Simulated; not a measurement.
A run of the program is set up as follows.

Contents of input.yaml:

```yaml
crystal:
  lattice:
    - [1.6213891627, 0.9361094695, 5.2900639587]
    - [-1.6213891627, 0.9361094695, 5.2900639587]
    - [0.0, -1.8722189391, 5.2900639587]
  atoms:
    - { symbol: Sc, position: [0.75358596, 0.75358596, 0.75358596] }
    - { symbol: Sc, position: [0.24641404, 0.24641404, 0.24641404] }
    - { symbol: O, position: [0.0, 0.0, 0.0] }
    - { symbol: C, position: [0.5, 0.5, 0.5] }
hamiltonian:
  xc: { exchange: r2scan, correlation: r2scan, exx: { coeff: 0.5 } }
  pseudopotentials: { kind: paw }
kpoints:
  mp_grid: { grid: [6, 6, 6] }
scf:
  occupations: { method: fermi_dirac, width: 0.05 }
output:
  forces: true
  stress: true
  eigenvalues: true
```

Potentials or basis: built-in PAW.

Run with:

```console
$ dft run input.yaml --threads 2 --pin off --max-ram 5632MiB --backend cpu --events-out ev --progress --plain --runs-dir out
```

Task: What does it give for the pressure?

Result: -4.0 GPa.

Task: Predict the largest force.

Result: 0.538 eV/Å.

Stress tensor (GPa, compression positive):
```
-3.44  0.00  0.00
 0.00 -3.44  0.00
 0.00  0.00 -5.12
```

Caveat: the PAW data sets come from PBE, with cores solved anew for the run's functional, which leaves a small shift of forces and pressure; the thresholds are loose for stress.

Cost: the run behind this (4 atoms in its input) took 1.8 min of wall time on 2 threads of Intel Xeon Platinum 8259CL (Skylake/Cascade Lake), with a peak memory of 2.7 GiB. The host was shared, so the time is rough. The program was a development build.
